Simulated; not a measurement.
# C₁₀H₁₀ClFHf: a spread of methods and bases, part 2 of 2

Gaussian basis; the settings change from run to run. Earlier steps stand in the parts before.

### 7 SVWN5/def2-mTZVPP

Options: atoms shaken by 0.03 Å, high accuracy.

File in.yaml:

```yaml
crystal:
  periodic: [false, false, false]
  atoms:
    - {symbol: F, position_ang: [0.630999, -0.356003, -2.305831]}
    - {symbol: Hf, position_ang: [0.314078, -0.504114, -0.397470]}
    - {symbol: Cl, position_ang: [1.276506, -2.635164, -0.056209]}
    - {symbol: C, position_ang: [-2.040090, -0.628125, -1.373704]}
    - {symbol: C, position_ang: [-2.019775, 0.515112, -0.542667]}
    - {symbol: C, position_ang: [-1.789361, -0.003532, 0.765583]}
    - {symbol: C, position_ang: [-1.702759, -1.449951, 0.675981]}
    - {symbol: C, position_ang: [-1.867741, -1.747761, -0.624516]}
    - {symbol: C, position_ang: [0.811590, 1.793556, 0.586380]}
    - {symbol: C, position_ang: [1.637977, 1.717523, -0.569662]}
    - {symbol: C, position_ang: [2.579965, 0.631876, -0.209266]}
    - {symbol: C, position_ang: [2.218817, 0.087426, 1.050574]}
    - {symbol: C, position_ang: [1.123185, 0.787535, 1.585679]}
    - {symbol: H, position_ang: [-2.138182, -0.572462, -2.430329]}
    - {symbol: H, position_ang: [-2.088691, 1.489529, -0.800962]}
    - {symbol: H, position_ang: [-1.836181, 0.558892, 1.730294]}
    - {symbol: H, position_ang: [-1.516627, -2.055135, 1.484822]}
    - {symbol: H, position_ang: [-1.838235, -2.766697, -1.070753]}
    - {symbol: H, position_ang: [-0.052591, 2.497229, 0.632892]}
    - {symbol: H, position_ang: [1.650594, 2.263418, -1.381572]}
    - {symbol: H, position_ang: [3.343035, 0.254652, -0.853276]}
    - {symbol: H, position_ang: [2.753795, -0.650307, 1.559170]}
    - {symbol: H, position_ang: [0.635606, 0.693057, 2.508280]}
basis:
  gaussian: {orbitals: def2-mTZVPP}
hamiltonian: {xc: {name: SVWN5}}
accuracy: high
output: {forces: true}
```

Run with:

```console
> dft run in.yaml --threads 11 --pin off --events-out ev --progress --plain --max-ram 174080MiB --backend cuda --devices 0, --max-vram 75GiB
```

What it wrote, shortened:

```text
Functional definition: SVWN5
  name "SVWN5"
  cite "Dirac, Proc. Camb. Phil. Soc. 26, 376 (1930) doi:10.1017/S0305004100016108"
  cite "Slater, Phys. Rev. 81, 385 (1951) doi:10.1103/PhysRev.81.385"
  cite "Vosko, Wilk & Nusair, Can. J. Phys. 58, 1200 (1980) doi:10.1139/p80-159"
[...]
7115 factors; integrals over basis functions are off by at most 6.3e-7 eV
[...]
mean field -26931.83793190 eV, -989.7267889419 hartree, gradient 8.6e-8 eV, S^2 0.000000; 0 other end points of the search recorded, 0 dependent functions left out
[...]
reference -26931.83793712 eV, -989.7267891338 hartree; 54, 54 occupied and 273, 273 virtual orbitals, 7115 factors
Total energy: -26931.83793712 eV, -989.7267891338 hartree
Atom 0 at     0.630999    -0.356003    -2.305831 Å, force    -0.087624     0.030397     0.150132 eV/Å
[...]
Atom 13 at    -2.138182    -0.572462    -2.430329 Å, force    -0.044439    -0.121555    -1.074825 eV/Å
Atom 14 at    -2.088691     1.489529    -0.800962 Å, force    -0.314208     3.293837    -0.962143 eV/Å
Atom 15 at    -1.836181     0.558892     1.730294 Å, force     0.249659    -0.314251    -0.768816 eV/Å
Atom 16 at    -1.516627    -2.055135     1.484822 Å, force     0.374430    -1.715361     1.926389 eV/Å
Atom 17 at    -1.838235    -2.766697    -1.070753 Å, force     0.085521     0.520875     0.336781 eV/Å
Atom 18 at    -0.052591     2.497229     0.632892 Å, force     0.499709    -0.421475     0.211277 eV/Å
Atom 19 at     1.650594     2.263418    -1.381572 Å, force    -0.123506     2.885732    -4.403895 eV/Å
Atom 20 at     3.343035     0.254652    -0.853276 Å, force     0.659857    -0.351422    -0.475258 eV/Å
Atom 21 at     2.753795    -0.650307     1.559170 Å, force     0.890545    -1.480730     0.712399 eV/Å
Atom 22 at     0.635606     0.693057     2.508280 Å, force    -0.667778    -0.299476     1.423782 eV/Å
Dipole moment:    -0.334686     0.504301     0.381155 e Å
```

Run time: 7 s. Hardware: 1 × H100 with 11 threads of AMD EPYC 7R13, shared host; peak host memory 1.7 GiB.

Largest force 8.914 eV/Å, dipole 3.44 D.

### 8 B97M-V/def2-mTZVPP

File in.yaml:

```yaml
crystal:
  periodic: [false, false, false]
  atoms:
    - {symbol: F, position_ang: [0.612566, -0.287337, -2.344841]}
    - {symbol: Hf, position_ang: [0.301843, -0.453928, -0.442765]}
    - {symbol: Cl, position_ang: [1.233844, -2.648328, -0.054190]}
    - {symbol: C, position_ang: [-2.041578, -0.597761, -1.400281]}
    - {symbol: C, position_ang: [-2.013305, 0.491908, -0.503763]}
    - {symbol: C, position_ang: [-1.848801, -0.028180, 0.805007]}
    - {symbol: C, position_ang: [-1.734685, -1.424191, 0.705407]}
    - {symbol: C, position_ang: [-1.849211, -1.776145, -0.662839]}
    - {symbol: C, position_ang: [0.766090, 1.788832, 0.585035]}
    - {symbol: C, position_ang: [1.655939, 1.673983, -0.499711]}
    - {symbol: C, position_ang: [2.570559, 0.640140, -0.208263]}
    - {symbol: C, position_ang: [2.259635, 0.130950, 1.069055]}
    - {symbol: C, position_ang: [1.138435, 0.827362, 1.558637]}
    - {symbol: H, position_ang: [-2.113824, -0.528340, -2.474838]}
    - {symbol: H, position_ang: [-2.132877, 1.532890, -0.765935]}
    - {symbol: H, position_ang: [-1.813262, 0.549108, 1.716300]}
    - {symbol: H, position_ang: [-1.565056, -2.111846, 1.520401]}
    - {symbol: H, position_ang: [-1.766672, -2.774278, -1.064745]}
    - {symbol: H, position_ang: [-0.046600, 2.494712, 0.667871]}
    - {symbol: H, position_ang: [1.613418, 2.238227, -1.419318]}
    - {symbol: H, position_ang: [3.349192, 0.278687, -0.863206]}
    - {symbol: H, position_ang: [2.763288, -0.685030, 1.562833]}
    - {symbol: H, position_ang: [0.661071, 0.668564, 2.514139]}
basis:
  gaussian: {orbitals: def2-mTZVPP}
hamiltonian: {xc: {name: B97M-V}}
output: {forces: true}
```

Same command.

What it wrote, shortened:

```text
Functional definition: B97M-V
  name "B97M-V"
  cite "Mardirossian & Head-Gordon, J. Chem. Phys. 142, 074111 (2015) doi:10.1063/1.4907719"
  cite "Becke, J. Chem. Phys. 107, 8554 (1997) doi:10.1063/1.475007"
  cite "Vydrov & Van Voorhis, J. Chem. Phys. 133, 244103 (2010) doi:10.1063/1.3521275"
  # Of w^i u^j: cxij and so on, Table III.
[...]
  gx(w, u) = cx00 + cx01*u + cx02*u^2 + (cx10 + cx11*u)*w
  gss(w, u) = css00 + css02*u^2 + css10*w + (css32*w^3 + css42*w^4)*u^2
  gos(w, u) = cos00 + cos01*u + cos03*u^3 + cos10*w + cos32*w^3*u^2
[...]
      + integral(e_c_pw_mod_opposite_spin*gos(b97_w_opposite, b97_u_opposite)) + vv10(b, c)
3162 factors; their error is unknown
[...]
mean field -27086.56225718 eV, -995.4128030199 hartree, gradient 5.0e-5 eV, S^2 0.000000; 0 other end points of the search recorded, 0 dependent functions left out
[...]
Atom 13 at    -2.113824    -0.528340    -2.474838 Å, force     0.027032    -0.009288     0.182517 eV/Å
Atom 14 at    -2.132877     1.532890    -0.765935 Å, force     0.024058    -0.161595     0.043080 eV/Å
Atom 15 at    -1.813262     0.549108     1.716300 Å, force     0.008643    -0.084798    -0.147068 eV/Å
Atom 16 at    -1.565056    -2.111846     1.520401 Å, force    -0.020337     0.112424    -0.135349 eV/Å
Atom 17 at    -1.766672    -2.774278    -1.064745 Å, force    -0.004934     0.171690     0.068255 eV/Å
Atom 18 at    -0.046600     2.494712     0.667871 Å, force     0.117946    -0.122352    -0.015802 eV/Å
Atom 19 at     1.613418     2.238227    -1.419318 Å, force     0.000281    -0.101011     0.148625 eV/Å
Atom 20 at     3.349192     0.278687    -0.863206 Å, force    -0.135400     0.057422     0.106851 eV/Å
Atom 21 at     2.763288    -0.685030     1.562833 Å, force    -0.096309     0.135230    -0.091479 eV/Å
Atom 22 at     0.661071     0.668564     2.514139 Å, force     0.065652     0.021892    -0.151328 eV/Å
Dipole moment:    -0.353149     0.588878     0.388192 e Å
```

It took 4 s on 1 × H100 with 11 threads of AMD EPYC 7R13, shared host; peak host memory 1.1 GiB.

Largest force 0.332 eV/Å, dipole 3.79 D.

### 9 revPBE/def2-SVP

This run has D3(BJ) with three-body dispersion, the search for lower states set to off.

in.yaml: that of step 8 with these lines changed.

```diff
@@ -27,4 +27,4 @@
 basis:
-  gaussian: {orbitals: def2-mTZVPP}
-hamiltonian: {xc: {name: B97M-V}}
-output: {forces: true}
+  gaussian: {orbitals: def2-SVP}
+hamiltonian: {xc: {name: revPBE}, dispersion: d3bjatm}
+scf: {lower_state_search: off}
```

Run with:

```console
> dft run in.yaml --threads 11 --pin off --events-out ev --progress --plain --max-ram 174080MiB --backend cpu
```

What it wrote, shortened:

```text
Functional definition: revPBE
  name "revPBE"
  cite "Zhang & Yang, Phys. Rev. Lett. 80, 890 (1998) doi:10.1103/PhysRevLett.80.890"
  cite "Perdew, Burke & Ernzerhof, Phys. Rev. Lett. 77, 3865 (1996) doi:10.1103/PhysRevLett.77.3865"
[...]
2817 factors; their error is unknown
[...]
mean field -27066.58235343 eV, -994.6785551000 hartree, gradient 1.7e-6 eV, S^2 0.000000; 0 other end points of the search recorded, 0 dependent functions left out
reference -27066.58245712 eV, -994.6785589107 hartree; 54, 54 occupied and 200, 200 virtual orbitals, 2817 factors
Total energy: -27068.50663201 eV, -994.7492710336 hartree
Checks for a lower state left out: stability, starts, cluster_reference, orbital_swaps, neighbouring_geometries, increment
```

Wall time 1.5 s (11 threads of AMD EPYC 7R13, shared host); peak memory 0.56 GiB.

### 10 B2PLYP/def2-mTZVPP

in.yaml: that of step 9 with these lines changed.

```diff
@@ -27,4 +27,4 @@
 basis:
-  gaussian: {orbitals: def2-SVP}
-hamiltonian: {xc: {name: revPBE}, dispersion: d3bjatm}
-scf: {lower_state_search: off}
+  gaussian: {orbitals: def2-mTZVPP}
+hamiltonian: {xc: {name: B2PLYP}}
+output: {forces: true}
```

Run with:

```console
> dft run in.yaml --threads 11 --pin off --events-out ev --progress --plain --max-ram 174080MiB --backend cuda --devices 0, --max-vram 75GiB
```

What it wrote, shortened:

```text
Functional definition: B2PLYP
  name "B2PLYP"
  cite "Grimme, J. Chem. Phys. 124, 034108 (2006) doi:10.1063/1.2148954"
  cite "Becke, Phys. Rev. A 38, 3098 (1988) doi:10.1103/PhysRevA.38.3098"
  cite "Lee, Yang & Parr, Phys. Rev. B 37, 785 (1988) doi:10.1103/PhysRevB.37.785"
[...]
3087 factors; integrals over basis functions are off by at most 1.3e-3 eV
[...]
mean field -27050.89194818 eV, -994.1019433424 hartree, gradient 3.6e-6 eV, S^2 0.000000; 0 other end points of the search recorded, 0 dependent functions left out
16 core orbitals not correlated: weight in the atoms' cores, before any rotation towards them, 1.000 or more for the frozen orbitals, at most 0.000 for the correlated occupied ones
reference -27050.89217711 eV, -994.1019517555 hartree; 38, 38 occupied and 273, 273 virtual orbitals, 3087 factors
second order -68.60937576 eV of doubles, -0.00000000 eV of singles
[...]
Atom 13 at    -2.113824    -0.528340    -2.474838 Å, force     0.002983    -0.003638     0.066535 eV/Å
Atom 14 at    -2.132877     1.532890    -0.765935 Å, force    -0.002281    -0.067248     0.016632 eV/Å
Atom 15 at    -1.813262     0.549108     1.716300 Å, force    -0.016706    -0.036464    -0.060641 eV/Å
Atom 16 at    -1.565056    -2.111846     1.520401 Å, force    -0.016458     0.043051    -0.050049 eV/Å
Atom 17 at    -1.766672    -2.774278    -1.064745 Å, force    -0.009814     0.066689     0.024149 eV/Å
Atom 18 at    -0.046600     2.494712     0.667871 Å, force     0.060780    -0.041034     0.000788 eV/Å
Atom 19 at     1.613418     2.238227    -1.419318 Å, force     0.002830    -0.033892     0.056227 eV/Å
Atom 20 at     3.349192     0.278687    -0.863206 Å, force    -0.048948     0.024836     0.041127 eV/Å
Atom 21 at     2.763288    -0.685030     1.562833 Å, force    -0.029267     0.062917    -0.028160 eV/Å
Atom 22 at     0.661071     0.668564     2.514139 Å, force     0.036505     0.017559    -0.054812 eV/Å
Dipole moment:    -0.361679     0.602296     0.398401 e Å
```

It took 5.5 s on 1 × H100 with 11 threads of AMD EPYC 7R13, shared host; peak host memory 2.5 GiB.

Largest force 0.480 eV/Å, dipole 3.88 D.

### 11 All runs side by side

| level | charge | multiplicity | geometry | functions | energy (eV) | time |
| --- | --- | --- | --- | --- | --- | --- |
| B2PLYP/def2-TZVPP | 0 | 1 | relaxed | 579 | -27073.853 | 4.7 s |
| HSE06/def2-mTZVP | -1 | 2 | shaken | 297 | -27064.961 | 4.9 s |
| PBE-QIDH/def2-TZVP | 0 | 1 | shaken, point charge | 478 | -27051.319 | 6.5 s |
| LC-wPBE/ANO-RCC-VTZP | 1 | 2 | shaken | 608 | -436134.084 | 24 s |
| SPW92/def2-mTZVP | 0 | 1 | scaled | 297 | -26930.127 | 7 s |
| SVWN5/def2-mTZVPP | 0 | 1 | shaken | 327 | -26931.838 | 7 s |
| B97M-V/def2-mTZVPP | 0 | 1 | relaxed | 327 | -27086.562 | 4 s |
| revPBE/def2-SVP | 0 | 1 | relaxed | 254 | -27068.507 | 1.5 s |
| B2PLYP/def2-mTZVPP | 0 | 1 | relaxed | 327 | -27069.417 | 5.5 s |

### 12 Outcome

The summary covers parts 1 to 2.

| quantity | value |
| --- | --- |
| runs | 9 |
| quickest | revPBE/def2-SVP, 1.5 s |
| slowest | LC-wPBE/ANO-RCC-VTZP, 24 s |
| spread of total energies, same state and geometry | 18.1 eV |
| dipole, same state and geometry | 3.79 to 3.88 D |

What this shows: Run time spans a factor of 16, from revPBE/def2-SVP to LC-wPBE/ANO-RCC-VTZP. The jobs differ in tasks and options as well as level. At the PBE0-D4/def2-TZVP geometry and in the same state, runs without warnings or point charges leave forces up to 0.48 eV/Å (B2PLYP/def2-mTZVPP), against 8.9 eV/Å where the atoms were moved.
